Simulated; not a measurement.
# TiO: a O vacancy

What does a O vacancy do to the electrons of TiO (P-62m host)? The defect is relaxed in a supercell and its densities are compared with the perfect crystal's.

Method: DFT PBE, scalar-relativistic, plane waves, PAW.

### Step 1. The system as given

The structure is hexagonal, space group P-62m (No. 189). The conventional cell has a = 4.989 Å, b = 4.989 Å, c = 2.873 Å, α = 90.00°, β = 90.00°, γ = 120.00°. Ti (site symmetry -6) has 6 O at 2.10 Å in its first shell of neighbours. Ti (site symmetry -62m) is surrounded by 3 O at 1.97 Å. Around O (site symmetry m2m) lie 5 Ti at 1.97 to 2.10 Å.

Coordinates:

```cif
data_structure
_symmetry_space_group_name_H-M 'P-62m'
_symmetry_Int_Tables_number 189
_cell_length_a 4.9891
_cell_length_b 4.9891
_cell_length_c 2.8733
_cell_angle_alpha 90.000
_cell_angle_beta 90.000
_cell_angle_gamma 120.000
_cell_volume 61.94
loop_
_atom_site_label
_atom_site_type_symbol
_atom_site_symmetry_multiplicity
_atom_site_Wyckoff_symbol
_atom_site_fract_x
_atom_site_fract_y
_atom_site_fract_z
_atom_site_occupancy
Ti1 Ti 2 d 0.33333 0.66667 0.50000 1
Ti2 Ti 1 a 0.00000 0.00000 0.00000 1
O1 O 3 f 0.00000 0.60556 0.00000 1
```

The runs take a perfect supercell of 54 atoms; the defect goes to fractional position (0.070, 0.535, 0.000).

### Step 2. The perfect supercell

Input file input.yaml:

```yaml
crystal:
  lattice:
    - [7.483632, 4.320677, 0.0]
    - [-7.483632, 4.320677, 0.0]
    - [0.0, 0.0, 8.61994]
  atoms:
    - { symbol: Ti, position: [0.0, 0.333333, 0.166667] }
    - { symbol: Ti, position: [0.0, 0.333333, 0.5] }
    - { symbol: Ti, position: [0.0, 0.333333, 0.833333] }
    - { symbol: Ti, position: [0.333333, 0.0, 0.166667] }
    - { symbol: Ti, position: [0.333333, 0.0, 0.5] }
    - { symbol: Ti, position: [0.333333, 0.0, 0.833333] }
    - { symbol: Ti, position: [0.666667, 0.666667, 0.166667] }
    - { symbol: Ti, position: [0.666667, 0.666667, 0.5] }
    - { symbol: Ti, position: [0.666667, 0.666667, 0.833333] }
    - { symbol: Ti, position: [0.0, 0.666667, 0.166667] }
    - { symbol: Ti, position: [0.0, 0.666667, 0.5] }
    - { symbol: Ti, position: [0.0, 0.666667, 0.833333] }
    - { symbol: Ti, position: [0.333333, 0.333333, 0.166667] }
    - { symbol: Ti, position: [0.333333, 0.333333, 0.5] }
    - { symbol: Ti, position: [0.333333, 0.333333, 0.833333] }
    - { symbol: Ti, position: [0.666667, 0.0, 0.166667] }
    - { symbol: Ti, position: [0.666667, 0.0, 0.5] }
    - { symbol: Ti, position: [0.666667, 0.0, 0.833333] }
    - { symbol: Ti, position: [0.0, 0.0, 0.0] }
    - { symbol: Ti, position: [0.0, 0.0, 0.333333] }
    - { symbol: Ti, position: [0.0, 0.0, 0.666667] }
    - { symbol: Ti, position: [0.333333, 0.666667, 0.0] }
    - { symbol: Ti, position: [0.333333, 0.666667, 0.333333] }
    - { symbol: Ti, position: [0.333333, 0.666667, 0.666667] }
    - { symbol: Ti, position: [0.666667, 0.333333, 0.0] }
    - { symbol: Ti, position: [0.666667, 0.333333, 0.333333] }
    - { symbol: Ti, position: [0.666667, 0.333333, 0.666667] }
    - { symbol: O, position: [0.070373, 0.535186, 0.0] }
    - { symbol: O, position: [0.070373, 0.535186, 0.333333] }
    - { symbol: O, position: [0.070373, 0.535186, 0.666667] }
    - { symbol: O, position: [0.403706, 0.201853, 0.0] }
    - { symbol: O, position: [0.403706, 0.201853, 0.333333] }
    - { symbol: O, position: [0.403706, 0.201853, 0.666667] }
    - { symbol: O, position: [0.737039, 0.86852, 0.0] }
    - { symbol: O, position: [0.737039, 0.86852, 0.333333] }
    - { symbol: O, position: [0.737039, 0.86852, 0.666667] }
    - { symbol: O, position: [0.13148, 0.86852, 0.0] }
    - { symbol: O, position: [0.13148, 0.86852, 0.333333] }
    - { symbol: O, position: [0.13148, 0.86852, 0.666667] }
    - { symbol: O, position: [0.464814, 0.535186, 0.0] }
    - { symbol: O, position: [0.464814, 0.535186, 0.333333] }
    - { symbol: O, position: [0.464814, 0.535186, 0.666667] }
    - { symbol: O, position: [0.798147, 0.201853, 0.0] }
    - { symbol: O, position: [0.798147, 0.201853, 0.333333] }
    - { symbol: O, position: [0.798147, 0.201853, 0.666667] }
    - { symbol: O, position: [0.13148, 0.262961, 0.0] }
    - { symbol: O, position: [0.13148, 0.262961, 0.333333] }
    - { symbol: O, position: [0.13148, 0.262961, 0.666667] }
    - { symbol: O, position: [0.464814, 0.929627, 0.0] }
    - { symbol: O, position: [0.464814, 0.929627, 0.333333] }
    - { symbol: O, position: [0.464814, 0.929627, 0.666667] }
    - { symbol: O, position: [0.798147, 0.596294, 0.0] }
    - { symbol: O, position: [0.798147, 0.596294, 0.333333] }
    - { symbol: O, position: [0.798147, 0.596294, 0.666667] }
basis:
  ecutwfc: 420
  fft_grid_basis: typed
kpoints:
  mp_grid: { grid: [3, 3, 2] }
hamiltonian:
  xc: pbe
  pseudopotentials: { kind: paw }
scf:
  occupations: { method: gaussian, width: 0.05 }
output:
  forces: true
  stress: false
  eigenvalues: true
  bader: false
  write_density: true
  volumetric_format: npy
```

The run is started by

```
$ dft run input.yaml --threads 8 --pin off --max-ram 16384MiB --backend cpu --events-out ev --progress --plain --runs-dir out
```

Output, cut to the lines that bear on the results:

```text
Warning: the atoms were moved onto the symmetric positions of the space group found under crystal.symmetry.tolerance 1.0e-5 (fractional; no operation is sought that the atoms, as they stand in a round, miss by more than twice it, and no atom is moved by as much as it), and the run uses [...]
Warning: RAYON_NUM_THREADS=8 ignored (pool sized by the plan → 8); use --threads N
[...]
Pseudopotentials: kind: paw
Pseudopotential: Ti, paw, valence charge 12, recommended cutoff 420 eV (normal), Ti.paw
Pseudopotential: O, paw, valence charge 6, recommended cutoff 420 eV (normal), O.paw
Functional definition: PBE
[...]
Crystal: 54 atoms, lattice volume = 557.440 Å³
Basis set: ecut = 420 eV, 10907 PW (Γ), exchange–correlation on 120×120×120 points (8 copies of the dense FFT grid, shifted against one another)
[...]
SCF iter   8: F=-82883.236883 eV  HF=-82883.236883 eV  |F-HF|=1.75e-10  |Δ(HF+E_count)|=   4.23e-9  Δρ=9.72e-7  dr2=3.89e-9  ethr=2.06e-11  ⟨swp⟩=3.8  Hψ=4659  notcnv=0
[...]
SCF converged after 8 iterations
Free energy (F): -82883.236883 eV
[...]
E sigma→0 (E₀):  -82883.227965 eV
Entropy (-TS):   -0.017836 eV (-0.330 meV/atom)
Fermi energy:    16.112045 eV
[...]
--- Forces (eV/Å), atoms counted from 1 ---
  atom   1  Ti     0.00000000     0.00000000     0.00000000
  atom   2  Ti     0.00000000     0.00000000     0.00000000
  atom   3  Ti     0.00000000    -0.00000000     0.00000000
  atom   4  Ti     0.00000000     0.00000000     0.00000000
  atom   5  Ti     0.00000000     0.00000000     0.00000000
  atom   6  Ti     0.00000000     0.00000000     0.00000000
  atom   7  Ti    -0.00000000     0.00000000     0.00000000
  atom   8  Ti     0.00000000     0.00000000     0.00000000
[...]
--- Band table (eV; the first three rows and the last of 6) ---
[...]
```

It took 19 s on 8 threads of Arm Neoverse V2, shared host; peak memory 4.2 GiB.

### Step 3. Relaxing the defect cell

Atoms within 3.2 Å of the site are nudged at random by about 0.03 Å, and the nearest get small starting moments, so that symmetry and spin can break.

Input file input.yaml:

```yaml
crystal:
  lattice:
    - [7.483632, 4.320677, 0.0]
    - [-7.483632, 4.320677, 0.0]
    - [0.0, 0.0, 8.61994]
  atoms:
    - { symbol: Ti, position: [0.001902843, 0.3356790713, 0.1670793425], spin: 0.5 }
    - { symbol: Ti, position: [0.0, 0.333333, 0.5] }
    - { symbol: Ti, position: [0.0031563544, 0.3342263247, 0.8355183152], spin: 0.5 }
    - { symbol: Ti, position: [0.333333, 0.0, 0.166667] }
    - { symbol: Ti, position: [0.333333, 0.0, 0.5] }
    - { symbol: Ti, position: [0.333333, 0.0, 0.833333] }
    - { symbol: Ti, position: [0.666667, 0.666667, 0.166667] }
    - { symbol: Ti, position: [0.666667, 0.666667, 0.5] }
    - { symbol: Ti, position: [0.666667, 0.666667, 0.833333] }
    - { symbol: Ti, position: [-0.0030469287, 0.6659511268, 0.1594083903], spin: 0.5 }
    - { symbol: Ti, position: [0.0, 0.666667, 0.5] }
    - { symbol: Ti, position: [-0.0004264661, 0.6639348542, 0.8385145091], spin: 0.5 }
    - { symbol: Ti, position: [0.333333, 0.333333, 0.166667] }
    - { symbol: Ti, position: [0.333333, 0.333333, 0.5] }
    - { symbol: Ti, position: [0.333333, 0.333333, 0.833333] }
    - { symbol: Ti, position: [0.666667, 0.0, 0.166667] }
    - { symbol: Ti, position: [0.666667, 0.0, 0.5] }
    - { symbol: Ti, position: [0.666667, 0.0, 0.833333] }
    - { symbol: Ti, position: [0.0, 0.0, 0.0] }
    - { symbol: Ti, position: [0.0, 0.0, 0.333333] }
    - { symbol: Ti, position: [0.0, 0.0, 0.666667] }
    - { symbol: Ti, position: [0.3376145505, 0.6669890194, -0.0026349707], spin: 0.5 }
    - { symbol: Ti, position: [0.333333, 0.666667, 0.333333] }
    - { symbol: Ti, position: [0.333333, 0.666667, 0.666667] }
    - { symbol: Ti, position: [0.6634160535, 0.3338941031, -0.0005127897] }
    - { symbol: Ti, position: [0.666667, 0.333333, 0.333333] }
    - { symbol: Ti, position: [0.666667, 0.333333, 0.666667] }
    - { symbol: O, position: [0.0778818919, 0.5386834174, 0.3327399411] }
    - { symbol: O, position: [0.070355508, 0.529131241, 0.6607290136] }
    - { symbol: O, position: [0.403706, 0.201853, 0.0] }
    - { symbol: O, position: [0.403706, 0.201853, 0.333333] }
    - { symbol: O, position: [0.403706, 0.201853, 0.666667] }
    - { symbol: O, position: [0.737039, 0.86852, 0.0] }
    - { symbol: O, position: [0.737039, 0.86852, 0.333333] }
    - { symbol: O, position: [0.737039, 0.86852, 0.666667] }
    - { symbol: O, position: [0.124261376, 0.8615067809, 0.0058071507] }
    - { symbol: O, position: [0.13148, 0.86852, 0.333333] }
    - { symbol: O, position: [0.13148, 0.86852, 0.666667] }
    - { symbol: O, position: [0.464814, 0.535186, 0.0] }
    - { symbol: O, position: [0.464814, 0.535186, 0.333333] }
    - { symbol: O, position: [0.464814, 0.535186, 0.666667] }
    - { symbol: O, position: [0.7958069609, 0.1964851221, -0.0041141429] }
    - { symbol: O, position: [0.798147, 0.201853, 0.333333] }
    - { symbol: O, position: [0.798147, 0.201853, 0.666667] }
    - { symbol: O, position: [0.1366047836, 0.2621720911, 0.0005493426] }
    - { symbol: O, position: [0.13148, 0.262961, 0.333333] }
    - { symbol: O, position: [0.13148, 0.262961, 0.666667] }
    - { symbol: O, position: [0.464814, 0.929627, 0.0] }
    - { symbol: O, position: [0.464814, 0.929627, 0.333333] }
    - { symbol: O, position: [0.464814, 0.929627, 0.666667] }
    - { symbol: O, position: [0.7908125174, 0.5952867344, -0.0014006462] }
    - { symbol: O, position: [0.798147, 0.596294, 0.333333] }
    - { symbol: O, position: [0.798147, 0.596294, 0.666667] }
magnetization:
  spin_polarized: true
basis:
  ecutwfc: 420
  fft_grid_basis: typed
kpoints:
  mp_grid: { grid: [3, 3, 2] }
hamiltonian:
  xc: pbe
  pseudopotentials: { kind: paw }
scf:
  occupations: { method: gaussian, width: 0.05 }
output:
  forces: true
  stress: false
  eigenvalues: false
  bader: false
  write_density: false
  volumetric_format: npy
  populations: true
relax:
  adjacent_minimum: "off"
  max_steps: 30
  f_tol: 0.05
```

The run is started by

```
$ dft run input.yaml --threads 8 --pin off --max-ram 16384MiB --backend cpu --events-out ev --progress --plain --runs-dir out
```

Output:

```text
settings of this run that can trade accuracy for cost: output.eigenvalues: false. Do not mix this run's numbers with those of runs without the same settings; the input reference describes each key
Warning: RAYON_NUM_THREADS=8 ignored (pool sized by the plan → 8); use --threads N
Engine: dft, aarch64-unknown-linux-gnu
Pseudopotentials: kind: paw
Pseudopotential: Ti, paw, valence charge 12, recommended cutoff 420 eV (normal), Ti.paw
Pseudopotential: O, paw, valence charge 6, recommended cutoff 420 eV (normal), O.paw
Functional definition: PBE
  parameter kappa = 0.804
  parameter beta = 0.06672455060314922
  exchange = pbe_x(kappa = kappa, mu = beta*pi^2/3)
  correlation = pbe_c(beta = beta)
Crystal: 53 atoms, lattice volume = 557.440 Å³
Basis set: ecut = 420 eV, 10907 PW (Γ), exchange–correlation on 120×120×120 points (8 copies of the dense FFT grid, shifted against one another)
Bands: 295, of which v1, the nominal top of the filled ones, is band 240 counted from 1 (239 counted from 0)
Symmetry: 1 space group operations
Space group: P1 (ITA 1), of the structure as read, at distance tolerance 8.2e-5 Å
Magnetic group: BNS 1.1 (UNI 1), of the structure as read, at distance tolerance 8.2e-5 Å
k-points: 10 of 18 (time reversal used)
Non-local potential: Ti, projectors of the file, l = 0: 3, l = 1: 2, l = 2: 3, l = 3: 1
Non-local potential: O, projectors of the file, l = 0: 2, l = 1: 2, l = 2: 1
PAW form: soft (Blöchl's): semilocal exchange-correlation on the pseudo side does not see the compensation charge
PAW one-centre angular grid: Ti, 590 points (default); XC on 64 Gauss nodes
PAW one-centre angular grid: O, 110 points (default); XC on 64 Gauss nodes
Initial density: superposition of atomic densities (chi_scale 0.1, normalization cell, long waves kept (reshape's long-wave potential 0.32 eV rms))
Starting moments: Σ|m| = 2.5 μB on 5 of 53 sites
Initial wavefunctions: pseudopotential atomic-orbital guess
Functional: x = pbe(κ = 0.804, μ = 0.2195149727645171), c = pbe(β = 0.06672455060314922)
SCF iter   1: F=—  HF=-82322.243324 eV  |F-HF|=—  |Δ(HF+E_count)|=         —  Δρ=5.58e-2 (↑5.45e-2 ↓5.58e-2)  dr2=1.18e2  dr2_m=1.04e-1  M=1.121 μB ∫|m|=2.059 μB  β_m=0.30  ethr=3.10e-3  ⟨swp⟩=5.8  Hψ=22303  notcnv=0
Mixer restart at iter 1: flushing history
preconditioner: auto → Kerker (q_TF=auto, 2.661 Å⁻¹)  [metal: Δε(μ)=0.017 eV  Ē_g=8.991 eV  σ=0.050 eV  W_gap=0.19  n_scr=198 (ndim 8)  ℏωp=25.6 eV  f_vac=0.000  D(μ)=14.11/eV (n_scr^D=82)]
spin=Collinear: Kerker preconditioning applied to the charge; magnetization (m = ρ↑ − ρ↓) channel mixes plain (no charge-response kernel on spin).
SCF iter   2: F=—  HF=-82313.544050 eV  |F-HF|=—  |Δ(HF+E_count)|=    8.70e0  Δρ=2.41e-2 (↑2.24e-2 ↓2.41e-2)  dr2=2.06e1  dr2_m=5.45e-2  M=1.206 μB ∫|m|=2.021 μB  β_m=0.32  ethr=3.10e-3  ⟨swp⟩=3.0  Hψ=11422  notcnv=0  defer=940
SCF iter   3: F=—  HF=-82313.869218 eV  |F-HF|=—  |Δ(HF+E_count)|=   3.25e-1  Δρ=1.58e-2 (↑1.43e-2 ↓1.58e-2)  dr2=1.51e1  dr2_m=3.60e-2  M=1.157 μB ∫|m|=1.914 μB  β_m=0.55  ethr=3.10e-3  ⟨swp⟩=2.2  Hψ=6948  notcnv=0  defer=944
SCF iter   4: F=—  HF=-82313.370610 eV  |F-HF|=—  |Δ(HF+E_count)|=   4.99e-1  Δρ=9.07e-3 (↑9.07e-3 ↓8.96e-3)  dr2=4.53e0  dr2_m=1.20e-2  M=0.993 μB ∫|m|=1.634 μB  β_m=0.55  ethr=3.10e-3  ⟨swp⟩=3.0  Hψ=6698  notcnv=0  defer=944
SCF iter   5: F=—  HF=-82312.303920 eV  |F-HF|=—  |Δ(HF+E_count)|=    1.07e0  Δρ=6.18e-3 (↑6.18e-3 ↓4.88e-3)  dr2=1.05e0  dr2_m=7.01e-3  M=0.775 μB ∫|m|=1.304 μB  β_m=0.75  ethr=9.44e-4  ⟨swp⟩=3.5  Hψ=8568  notcnv=0  defer=924
SCF iter   6: F=—  HF=-82312.922149 eV  |F-HF|=—  |Δ(HF+E_count)|=   6.18e-1  Δρ=6.14e-3 (↑6.14e-3 ↓6.13e-3)  dr2=1.42e0  dr2_m=6.90e-3  M=0.527 μB ∫|m|=1.030 μB  β_m=0.60  ethr=2.18e-4  ⟨swp⟩=4.7  Hψ=10805  notcnv=0  defer=924
SCF iter   7: F=—  HF=-82312.821236 eV  |F-HF|=—  |Δ(HF+E_count)|=         —  Δρ=2.45e-3 (↑2.45e-3 ↓2.41e-3)  dr2=9.67e-2  dr2_m=1.43e-2  M=0.352 μB ∫|m|=0.706 μB  β_m=0.60  ethr=2.18e-4  ⟨swp⟩=2.9  Hψ=6897  notcnv=0  defer=933
Mixer restart at iter 7: flushing history
[... 127 lines left out ...]
    - { symbol: Ti, position: [0.667513237887249, 0.33347080398101103, 0.3330407925622902] }
    - { symbol: Ti, position: [0.6675136795788863, 0.33347633500730794, 0.6666434752554142] }
    - { symbol: O, position: [0.06629788002809903, 0.5328806328649262, 0.3371115216328774] }
    - { symbol: O, position: [0.06629945335374055, 0.5328357215782294, 0.6625782575943256] }
    - { symbol: O, position: [0.40599104699433614, 0.2027118407282233, -0.0001588695067501283] }
    - { symbol: O, position: [0.40487503708918915, 0.20216464332076445, 0.3323945467232945] }
    - { symbol: O, position: [0.40487871167631073, 0.20214476921278748, 0.6672925379577165] }
    - { symbol: O, position: [0.7400979266030571, 0.8697613304526769, -0.00016049261070129474] }
    - { symbol: O, position: [0.737980502892972, 0.8687104203181686, 0.33265232049518906] }
    - { symbol: O, position: [0.7379831133014023, 0.8686931985801838, 0.6670362568810104] }
    - { symbol: O, position: [0.1313000806629226, 0.8625544547654991, -0.00012546571789923618] }
    - { symbol: O, position: [0.132315400810602, 0.8686170590288784, 0.33354726817996455] }
    - { symbol: O, position: [0.13227297468386995, 0.8685776204324833, 0.6661893819367383] }
    - { symbol: O, position: [0.46402296974788154, 0.537552559122175, -0.00015448985173339747] }
    - { symbol: O, position: [0.46385202107686085, 0.5357097886511357, 0.33244952048740795] }
    - { symbol: O, position: [0.46387351324337045, 0.5356912866766395, 0.6672253651186084] }
    - { symbol: O, position: [0.8018959472237002, 0.20219048513912702, -0.00019336580017186077] }
    - { symbol: O, position: [0.7971688207563352, 0.2002794260513569, 0.3327156835830427] }
    - { symbol: O, position: [0.7971195211523708, 0.20023989825049449, 0.6669524842261934] }
    - { symbol: O, position: [0.13129784480742596, 0.2681799102442377, -0.0001833735792497068] }
    - { symbol: O, position: [0.1322601618000228, 0.26310866396977756, 0.33350020361969984] }
    - { symbol: O, position: [0.13230792286366733, 0.26311461098661026, 0.6661313350600017] }
    - { symbol: O, position: [0.46403306978562797, 0.9259027700828818, -0.00015908240359448152] }
    - { symbol: O, position: [0.46387448580944857, 0.9276080243004095, 0.3324681561656717] }
    - { symbol: O, position: [0.4638525534157562, 0.9275709141349646, 0.6672227242525001] }
    - { symbol: O, position: [0.8019030135759465, 0.5991306424537263, -0.00012318299864097837] }
    - { symbol: O, position: [0.7971202207537479, 0.5963037342321443, 0.3327476516841453] }
    - { symbol: O, position: [0.7971723936068724, 0.5963187136314447, 0.6669600762514781] }
--- Löwdin populations: 53 sites ---
  site symbol       q [e]    m [muB]
     0     Ti     11.3137     0.0000
     1     Ti     11.1976     0.0000
     2     Ti     11.3137     0.0000
     3     Ti     11.1996    -0.0000
     4     Ti     11.2015     0.0000
     5     Ti     11.1996    -0.0000
     6     Ti     11.2003    -0.0000
     7     Ti     11.2028     0.0000
     8     Ti     11.2004    -0.0000
     9     Ti     11.3138     0.0000
    10     Ti     11.1976     0.0000
    11     Ti     11.3138     0.0000
    12     Ti     11.1996    -0.0000
    13     Ti     11.2015     0.0000
    14     Ti     11.1996    -0.0000
    15     Ti     11.2004     0.0000
    16     Ti     11.2029     0.0000
    17     Ti     11.2003    -0.0000
    18     Ti     11.3796     0.0000
    19     Ti     11.3677    -0.0000
    20     Ti     11.3677    -0.0000
    21     Ti     11.4627     0.0000
    22     Ti     11.3753    -0.0000
    23     Ti     11.3753    -0.0000
    24     Ti     11.3964    -0.0000
    25     Ti     11.3684    -0.0000
    26     Ti     11.3684    -0.0000
    27      O      6.6311    -0.0000
    28      O      6.6311    -0.0000
    29      O      6.6537     0.0000
    30      O      6.6440     0.0000
    31      O      6.6440     0.0000
    32      O      6.6410    -0.0000
    33      O      6.6436     0.0000
    34      O      6.6436     0.0000
    35      O      6.6436    -0.0000
    36      O      6.6458     0.0000
    37      O      6.6459     0.0000
    38      O      6.6408    -0.0000
    39      O      6.6434     0.0000
    40      O      6.6434     0.0000
    41      O      6.6323    -0.0000
    42      O      6.6451     0.0000
    43      O      6.6451     0.0000
    44      O      6.6435    -0.0000
    45      O      6.6459     0.0000
    46      O      6.6458     0.0000
    47      O      6.6408    -0.0000
    48      O      6.6434     0.0000
    49      O      6.6434     0.0000
    50      O      6.6322    -0.0000
    51      O      6.6451     0.0000
    52      O      6.6451     0.0000
  spilling = 0.005785 (of n_electrons = 480.000000)
settings of this run that can trade accuracy for cost: output.eigenvalues: false. Do not mix this run's numbers with those of runs without the same settings; the input reference describes each key
```

Wall time 8.4 min (8 threads of Arm Neoverse V2, shared host); peak memory 6.9 GiB.

| step | energy from step 1 (eV) | largest force component (eV/Å) |
| --- | --- | --- |
| 1 | 0.000 | 1.443 |
| 2 | -0.286 | 0.551 |
| 3 | -0.376 | 0.066 |
| 4 | -0.378 | 0.019 |

[end of part 1 of 3]
